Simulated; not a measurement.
**BGeH4+ (triplet): one geometry, many settings**

Aim: run BGeH4+ (triplet) at one geometry under a spread of methods and options, and see what each costs and gives.

The runs use an electronic-structure code, Gaussian basis; the settings change from run to run.

10 further runs of the same task are left out: 5 that didn't finish, 5 set aside as unsound or not needed.

**1. What is computed**

The geometry is a PBE0/def2-TZVP stationary point (not a proven minimum) of the parent state, kept for this charge and spin. No spin-orbit coupling is included. The filled d shell of Ge may be among the frozen orbitals whatever the setting's name suggests; the logs give the count.

6 atoms, charge 1, spin multiplicity 3.

Atoms are counted from 1 here; the program's logs count them from 0.

Bond lengths: Ge1–B2 1.974 Å, Ge1–H3 1.536 Å, Ge1–H4 1.536 Å, B2–H5 1.193 Å, B2–H6 1.193 Å. Angles: B2–Ge1–H3 125.2°, B2–Ge1–H4 125.2°, H3–Ge1–H4 109.7°, Ge1–B2–H5 119.1°, Ge1–B2–H6 119.1°, H5–B2–H6 121.9°.

**2. MRCISD+Q(relaxed)(6,6)/6-31G**

The input, in.yaml:

```yaml
crystal:
  periodic: [false, false, false]
  atoms:
    - {symbol: Ge, position_ang: [0.000000, 0.000000, 0.282333]}
    - {symbol: B, position_ang: [0.000000, 0.000000, -1.691224]}
    - {symbol: H, position_ang: [0.000000, 1.255258, 1.166980]}
    - {symbol: H, position_ang: [0.000000, -1.255258, 1.166980]}
    - {symbol: H, position_ang: [0.000000, 1.042369, -2.270633]}
    - {symbol: H, position_ang: [0.000000, -1.042369, -2.270633]}
basis:
  gaussian: {orbitals: 6-31G}
total_charge: 1
magnetization: {spin_polarized: false, initial_magnetization: 2}
correlation: {method: fic_mrcisd_q_relaxed, electrons: outside_noble_gas, active_space: {window: {electrons: 6, orbitals: 6}}}
```

Run with:

```console
$ dft run in.yaml --threads 1 --pin off --events-out ev --progress --plain --max-ram 2393MiB
```

Log:

```text
Functional definition: HF
  name "HF"
  cite "Fock, Z. Phys. 61, 126 (1930) doi:10.1007/BF01340294"
  parent pbe
  exchange = exact_x
  correlation = 0
504 factors; integrals over basis functions are off by at most 4.4e-4 eV
mean field evaluation 1: about -57185.8239 eV, gradient 1.1e1 eV
mean field evaluation 2: about -57185.8245 eV, gradient 1.1e1 eV
mean field evaluation 4: about -57186.6186 eV, gradient 1.7e0 eV
mean field evaluation 8: about -57186.6491 eV, gradient 4.4e-3 eV
mean field evaluation 16: about -57185.4416 eV, gradient 5.4e-1 eV
mean field evaluation 32: about -57185.4454 eV, gradient 2.7e-2 eV
mean field -57186.64908065 eV, -2101.5705912108 hartree, gradient 1.9e-6 eV, S^2 2.000000; 4 other end points of the search recorded, 0 dependent functions left out
reference -57186.64908065 eV, -2101.5705912108 hartree; 21, 19 occupied and 25, 27 virtual orbitals, 504 factors
state -57187.67727008 eV, -2101.6083764756 hartree
contracted CI cycle   1: correlation 0.00000000 eV, 0.0000000000 hartree, residual 1.08e1 eV
contracted CI cycle   2: correlation -2.22271004 eV, -0.0816830875 hartree, residual 2.12e0 eV
contracted CI cycle   3: correlation -2.33475949 eV, -0.0858008289 hartree, residual 8.00e-1 eV
contracted CI cycle   4: correlation -2.35290830 eV, -0.0864677853 hartree, residual 3.60e-1 eV
contracted CI cycle   5: correlation -2.35665647 eV, -0.0866055278 hartree, residual 1.72e-1 eV
contracted CI cycle   6: correlation -2.35743275 eV, -0.0866340556 hartree, residual 7.36e-2 eV
contracted CI cycle   7: correlation -2.35756565 eV, -0.0866389397 hartree, residual 3.09e-2 eV
contracted CI cycle   8: correlation -2.35758876 eV, -0.0866397889 hartree, residual 1.28e-2 eV
contracted CI cycle   9: correlation -2.35759267 eV, -0.0866399325 hartree, residual 5.09e-3 eV
contracted CI cycle  10: correlation -2.35759324 eV, -0.0866399536 hartree, residual 2.19e-3 eV
contracted CI cycle  11: correlation -2.35759335 eV, -0.0866399575 hartree, residual 8.84e-4 eV
state -57187.67727008 eV, -2101.6083764756 hartree; corrected -57190.18932012 eV, -2101.7006926119 hartree
Total energy: -57190.18932012 eV, -2101.7006926119 hartree
```

Run time: 3.5 s. Hardware: 1 thread of Arm Neoverse V1, shared host.

From the report: 104 determinants; active occupations 1.98, 1.95, 1.01, 1.00, 0.04, 0.02.

**3. MP2 on UHF/STO-3G**

in.yaml: that of step 2 with these lines changed.

```diff
@@ -10,5 +10,6 @@
 basis:
-  gaussian: {orbitals: 6-31G}
+  gaussian: {orbitals: STO-3G}
 total_charge: 1
-magnetization: {spin_polarized: false, initial_magnetization: 2}
-correlation: {method: fic_mrcisd_q_relaxed, electrons: outside_noble_gas, active_space: {window: {electrons: 6, orbitals: 6}}}
+magnetization: {spin_polarized: true, initial_magnetization: 2}
+correlation: {method: mp2, electrons: all}
+output: {forces: true}
```

Launched as before.

Log:

```text
Functional definition: HF
  name "HF"
  cite "Fock, Z. Phys. 61, 126 (1930) doi:10.1007/BF01340294"
  parent pbe
  exchange = exact_x
  correlation = 0
293 factors; integrals over basis functions are off by at most 1.0e-4 eV
mean field evaluation 1: about -56546.0504 eV, gradient 7.6e0 eV
mean field evaluation 2: about -56546.0556 eV, gradient 7.6e0 eV
mean field evaluation 4: about -56546.8003 eV, gradient 8.2e-1 eV
mean field evaluation 8: about -56546.8289 eV, gradient 5.6e-3 eV
mean field evaluation 16: about -56545.7698 eV, gradient 6.1e-6 eV
mean field evaluation 32: about -56545.7706 eV, gradient 1.7e-1 eV
mean field -56546.82894666 eV, -2078.0576349723 hartree, gradient 8.6e-6 eV, S^2 2.003641; 5 other end points of the search recorded, 0 dependent functions left out
reference -56546.82894666 eV, -2078.0576349723 hartree; 21, 19 occupied and 6, 8 virtual orbitals, 293 factors
second order -1.86664920 eV of doubles, -0.00000000 eV of singles
the calculation of the forces begins
Total energy: -56548.69559585 eV, -2078.1262330650 hartree
Atom 0 at     0.000000     0.000000     0.282333 Å, force    -0.000000    -0.000000     2.917361 eV/Å
Atom 1 at     0.000000     0.000000    -1.691224 Å, force    -0.000000     0.000000    -1.884515 eV/Å
Atom 2 at     0.000000     1.255258     1.166980 Å, force     0.000000    -0.478952    -1.623444 eV/Å
Atom 3 at     0.000000    -1.255258     1.166980 Å, force    -0.000000     0.478952    -1.623444 eV/Å
Atom 4 at     0.000000     1.042369    -2.270633 Å, force     0.000000     0.492223     1.107022 eV/Å
Atom 5 at     0.000000    -1.042369    -2.270633 Å, force     0.000000    -0.492223     1.107022 eV/Å
Dipole moment:    -0.000000    -0.000000    -0.279643 e Å
```

Run time: 0.63 s. Hardware: 1 thread of Arm Neoverse V1, shared host.

From the report: ⟨S²⟩ of the determinant 2.004 (pure triplet: 2.00).

**4. MP2 on ROHF/cc-pVDZ**

in.yaml: that of step 3 with these lines changed.

```diff
@@ -10,6 +10,6 @@
 basis:
-  gaussian: {orbitals: STO-3G}
+  gaussian: {orbitals: cc-pVDZ}
 total_charge: 1
-magnetization: {spin_polarized: true, initial_magnetization: 2}
-correlation: {method: mp2, electrons: all}
-output: {forces: true}
+magnetization: {spin_polarized: false, initial_magnetization: 2}
+correlation: {method: mp2, electrons: outside_noble_gas}
+accuracy: high
```

The command is unchanged.

Log:

```text
Functional definition: HF
  name "HF"
  cite "Fock, Z. Phys. 61, 126 (1930) doi:10.1007/BF01340294"
  parent pbe
  exchange = exact_x
  correlation = 0
1350 factors; integrals over basis functions are off by at most 4.6e-9 eV
mean field evaluation 1: about -57194.5272 eV, gradient 1.2e1 eV
mean field evaluation 2: about -57194.5715 eV, gradient 1.2e1 eV
mean field evaluation 4: about -57195.7417 eV, gradient 1.7e0 eV
mean field evaluation 8: about -57195.7882 eV, gradient 1.7e-1 eV
mean field evaluation 16: about -57192.7919 eV, gradient 1.5e1 eV
mean field evaluation 32: about -57195.7530 eV, gradient 1.4e0 eV
mean field evaluation 64: about -57194.3317 eV, gradient 2.6e-3 eV
mean field -57195.78911431 eV, -2101.9064812526 hartree, gradient 3.4e-8 eV, S^2 2.000000; 5 other end points of the search recorded, 0 dependent functions left out
mean field evaluation 96: about -57194.6791 eV, gradient 9.6e-2 eV
15 core orbitals not correlated: weight in the atoms' cores, before any rotation towards them, 0.999 or more for the frozen orbitals, at most 0.001 for the correlated occupied ones
reference -57195.78911431 eV, -2101.9064812526 hartree; 6, 4 occupied and 40, 42 virtual orbitals, 1350 factors
second order -4.04111041 eV of doubles, -0.03715677 eV of singles
Total energy: -57199.86738149 eV, -2102.0563548073 hartree
```

It took 5 s on 1 thread of Arm Neoverse V1, shared host.

**5. CASSCF(10,7)/6-31G**

in.yaml: that of step 4 with these lines changed.

```diff
@@ -10,6 +10,8 @@
 basis:
-  gaussian: {orbitals: cc-pVDZ}
+  gaussian: {orbitals: 6-31G}
 total_charge: 1
 magnetization: {spin_polarized: false, initial_magnetization: 2}
-correlation: {method: mp2, electrons: outside_noble_gas}
+correlation: {active_space: {window: {electrons: 10, orbitals: 7}}}
 accuracy: high
+scf: {lower_state_search: off}
+output: {forces: true}
```

The command is unchanged.

Log:

```text
Functional definition: HF
  name "HF"
  cite "Fock, Z. Phys. 61, 126 (1930) doi:10.1007/BF01340294"
  parent pbe
  exchange = exact_x
  correlation = 0
these checks for a lower state are left out or cut short: stability, starts, cluster_reference, orbital_swaps, neighbouring_geometries, increment
915 factors; integrals over basis functions are off by at most 4.4e-9 eV
mean field evaluation 1: about -57185.7741 eV, gradient 1.1e1 eV
mean field evaluation 2: about -57185.8169 eV, gradient 1.1e1 eV
mean field evaluation 4: about -57186.6181 eV, gradient 1.7e0 eV
mean field evaluation 8: about -57186.6466 eV, gradient 3.0e-1 eV
mean field evaluation 16: about -57186.6494 eV, gradient 2.9e-8 eV
mean field -57186.64939344 eV, -2101.5706027057 hartree, gradient 2.9e-8 eV, S^2 2.000000; 0 other end points of the search recorded, 0 dependent functions left out
reference -57186.64939344 eV, -2101.5706027057 hartree; 21, 19 occupied and 25, 27 virtual orbitals, 915 factors
state -57186.86489459 eV, -2101.5785222271 hartree
the calculation of the forces begins
Total energy: -57186.86489459 eV, -2101.5785222271 hartree
Atom 0 at     0.000000     0.000000     0.282333 Å, force    -0.000000     0.000000     3.824918 eV/Å
Atom 1 at     0.000000     0.000000    -1.691224 Å, force     0.000000    -0.000000    -4.560628 eV/Å
Atom 2 at     0.000000     1.255258     1.166980 Å, force    -0.000000     0.407769    -0.911408 eV/Å
Atom 3 at     0.000000    -1.255258     1.166980 Å, force     0.000000    -0.407769    -0.911408 eV/Å
Atom 4 at     0.000000     1.042369    -2.270633 Å, force     0.000000     0.448561     1.279263 eV/Å
Atom 5 at     0.000000    -1.042369    -2.270633 Å, force    -0.000000    -0.448561     1.279263 eV/Å
Dipole moment:     0.000000    -0.000000    -0.338791 e Å
Checks for a lower state left out: stability, starts, cluster_reference, orbital_swaps, neighbouring_geometries, increment
```

Run time: 2 s. Hardware: 1 thread of Arm Neoverse V1, shared host.

From the report: 441 determinants; active occupations 2.00, 2.00, 2.00, 1.99, 1.01, 0.99, 0.02.

**6. MP2 on ROHF/cc-pVDZ**

in.yaml: that of step 5 with these lines changed.

```diff
@@ -10,8 +10,5 @@
 basis:
-  gaussian: {orbitals: 6-31G}
+  gaussian: {orbitals: cc-pVDZ}
 total_charge: 1
 magnetization: {spin_polarized: false, initial_magnetization: 2}
-correlation: {active_space: {window: {electrons: 10, orbitals: 7}}}
-accuracy: high
-scf: {lower_state_search: off}
-output: {forces: true}
+correlation: {method: mp2, electrons: outside_noble_gas}
```

The command is unchanged.

Log:

```text
Functional definition: HF
  name "HF"
  cite "Fock, Z. Phys. 61, 126 (1930) doi:10.1007/BF01340294"
  parent pbe
  exchange = exact_x
  correlation = 0
630 factors; integrals over basis functions are off by at most 1.1e-3 eV
mean field evaluation 1: about -57194.5343 eV, gradient 1.2e1 eV
mean field evaluation 2: about -57194.5720 eV, gradient 1.2e1 eV
mean field evaluation 4: about -57195.7417 eV, gradient 1.7e0 eV
mean field evaluation 8: about -57195.7881 eV, gradient 1.7e-1 eV
mean field evaluation 16: about -57192.7929 eV, gradient 1.5e1 eV
mean field evaluation 32: about -57194.3268 eV, gradient 1.4e-1 eV
mean field evaluation 64: about -57195.7890 eV, gradient 2.0e-6 eV
mean field -57195.78901633 eV, -2101.9064776519 hartree, gradient 2.0e-6 eV, S^2 2.000000; 5 other end points of the search recorded, 0 dependent functions left out
mean field evaluation 96: about -57194.6740 eV, gradient 1.4e-1 eV
15 core orbitals not correlated: weight in the atoms' cores, before any rotation towards them, 0.999 or more for the frozen orbitals, at most 0.001 for the correlated occupied ones
reference -57195.78901633 eV, -2101.9064776519 hartree; 6, 4 occupied and 40, 42 virtual orbitals, 630 factors
second order -4.04107973 eV of doubles, -0.03715677 eV of singles
Total energy: -57199.86725283 eV, -2102.0563500789 hartree
```

Wall time 3.5 s (1 thread of Arm Neoverse V1, shared host).

**7. CCSD/cc-pVDZ**

in.yaml: that of step 6 with these lines changed.

```diff
@@ -13,2 +13,5 @@
 magnetization: {spin_polarized: false, initial_magnetization: 2}
-correlation: {method: mp2, electrons: outside_noble_gas}
+hamiltonian: {xc: {name: B3LYP}}
+correlation: {method: ccsd, electrons: outside_noble_gas, diis_vectors: 1}
+scf: {lower_state_search: off}
+output: {forces: true}
```

The command is unchanged.

Log:

```text
Functional definition: B3LYP
  name "B3LYP"
  cite "Stephens, Devlin, Chabalowski & Frisch, J. Phys. Chem. 98, 11623 (1994) doi:10.1021/j100096a001"
  cite "Becke, Phys. Rev. A 38, 3098 (1988) doi:10.1103/PhysRevA.38.3098"
  cite "Lee, Yang & Parr, Phys. Rev. B 37, 785 (1988) doi:10.1103/PhysRevB.37.785"
  cite "Vosko, Wilk & Nusair, Can. J. Phys. 58, 1200 (1980) doi:10.1139/p80-159"
  parameter a0 = 0.2
  parameter ax = 0.72
  parameter ac = 0.81
  exchange = (1 - a0 - ax)*slater_x + ax*b88_x + a0*exact_x
  correlation = (1 - ac)*vwn_rpa_c + ac*lyp_c
these checks for a lower state are left out or cut short: starts, cluster_reference, orbital_swaps, neighbouring_geometries, increment
630 factors; integrals over basis functions are off by at most 1.1e-3 eV
mean field evaluation 1: about -57238.8258 eV, gradient 3.8e1 eV
mean field evaluation 2: about -57238.9118 eV, gradient 3.8e1 eV
mean field evaluation 4: about -57246.4379 eV, gradient 1.4e1 eV
mean field evaluation 8: about -57247.4121 eV, gradient 3.9e-1 eV
mean field evaluation 16: about -57247.4219 eV, gradient 7.6e-4 eV
mean field -57247.42193964 eV, -2103.8039525855 hartree, gradient 3.2e-6 eV, S^2 2.000000; 0 other end points of the search recorded, 0 dependent functions left out
15 core orbitals not correlated: weight in the atoms' cores, before any rotation towards them, 0.999 or more for the frozen orbitals, at most 0.000 for the correlated occupied ones
reference -57195.16429883 eV, -2101.8835197072 hartree; 6, 4 occupied and 40, 42 virtual orbitals, 630 factors
second order -4.38432555 eV of doubles, -0.31899533 eV of singles
cycle   1  -5.35685668 eV  change   -6.6e-1 eV  update   6.3e-2
cycle   2  -5.59189280 eV  change   -2.4e-1 eV  update   2.1e-2
cycle   3  -5.61319884 eV  change   -2.1e-2 eV  update   6.4e-3
cycle   4  -5.61972576 eV  change   -6.5e-3 eV  update   2.4e-3
cycle   5  -5.61924283 eV  change    4.8e-4 eV  update   1.1e-3
cycle   6  -5.62010121 eV  change   -8.6e-4 eV  update   4.8e-4
cycle   7  -5.62000066 eV  change    1.0e-4 eV  update   2.3e-4
cycle   8  -5.62015281 eV  change   -1.5e-4 eV  update   1.1e-4
cycle   9  -5.62011863 eV  change    3.4e-5 eV  update   6.1e-5
cycle  10  -5.62014932 eV  change   -3.1e-5 eV  update   3.4e-5
cycle  11  -5.62013661 eV  change    1.3e-5 eV  update   1.9e-5
cycle  12  -5.62014401 eV  change   -7.4e-6 eV  update   9.3e-6
cycle  13  -5.62014009 eV  change    3.9e-6 eV  update   4.9e-6
cycle  14  -5.62014164 eV  change   -1.5e-6 eV  update   2.6e-6
cycle  15  -5.62014067 eV  change    9.7e-7 eV  update   1.5e-6
cycle  16  -5.62014106 eV  change   -4.0e-7 eV  update   8.7e-7
cycle  17  -5.62014078 eV  change    2.8e-7 eV  update   5.2e-7
cycle  18  -5.62014089 eV  change   -1.1e-7 eV  update   3.0e-7
the calculation of the forces begins
Total energy: -57200.78443972 eV, -2102.0900560756 hartree
Atom 0 at     0.000000     0.000000     0.282333 Å, force    -0.000000     0.000000     3.042324 eV/Å
Atom 1 at     0.000000     0.000000    -1.691224 Å, force     0.000000     0.000000    -3.492324 eV/Å
Atom 2 at     0.000000     1.255258     1.166980 Å, force     0.000000     0.602197    -0.627429 eV/Å
Atom 3 at     0.000000    -1.255258     1.166980 Å, force    -0.000000    -0.602197    -0.627429 eV/Å
Atom 4 at     0.000000     1.042369    -2.270633 Å, force    -0.000000     1.011903     0.852429 eV/Å
Atom 5 at     0.000000    -1.042369    -2.270633 Å, force    -0.000000    -1.011903     0.852429 eV/Å
Dipole moment:     0.000000    -0.000000    -0.230999 e Å
Checks for a lower state left out: starts, cluster_reference, orbital_swaps, neighbouring_geometries, increment
```

It took 9.5 s on 1 thread of Arm Neoverse V1, shared host.

From the report: correlation -5.6201 eV; T1 0.025; largest double amplitude 0.06. The orbitals are Kohn-Sham ones, so correlation energy and T1 don't compare with those on Hartree-Fock orbitals.

**8. All runs side by side**

Where basis and cores are those of an earlier UCCSDT(Q)/cc-pVDZ run (-57201.1772 eV), and the state is the same kind, the miss against it is given.

| level | correlated | functions | energy (eV) | from UCCSDT(Q) (meV) | time |
| --- | --- | --- | --- | --- | --- |
| MRCISD+Q(relaxed)(6,6)/6-31G | outside noble gas | 46 | -57190.1893 |  | 3.5 s |
| MP2 on UHF/STO-3G | all | 27 | -56548.6956 |  | 0.63 s |
| MP2 on ROHF/cc-pVDZ | outside noble gas | 61 | -57199.8674 | 1309.8 | 5 s |
| CASSCF(10,7)/6-31G |  | 46 | -57186.8649 |  | 2 s |
| MP2 on ROHF/cc-pVDZ | outside noble gas | 61 | -57199.8673 | 1310.0 | 3.5 s |
| CCSD/cc-pVDZ (on B3LYP orbitals) | outside noble gas | 61 | -57200.7844 | 392.8 | 9.5 s |

**9. Results**

| quantity | value |
| --- | --- |
| runs | 6 |
| quickest | MP2 on UHF/STO-3G, 0.63 s |
| slowest | CCSD/cc-pVDZ (on B3LYP orbitals), 9.5 s |

What this shows: Total energies in different bases, with other cores or another treatment of relativity can't be set against each other. CCSD/cc-pVDZ (on B3LYP orbitals) took 15 times as long as MP2 on UHF/STO-3G; the jobs differ in more than the method. Among the correlated runs with a miss given, it spans +393 to +1310 meV. Cores frozen from Kohn-Sham orbitals shift the total energy.
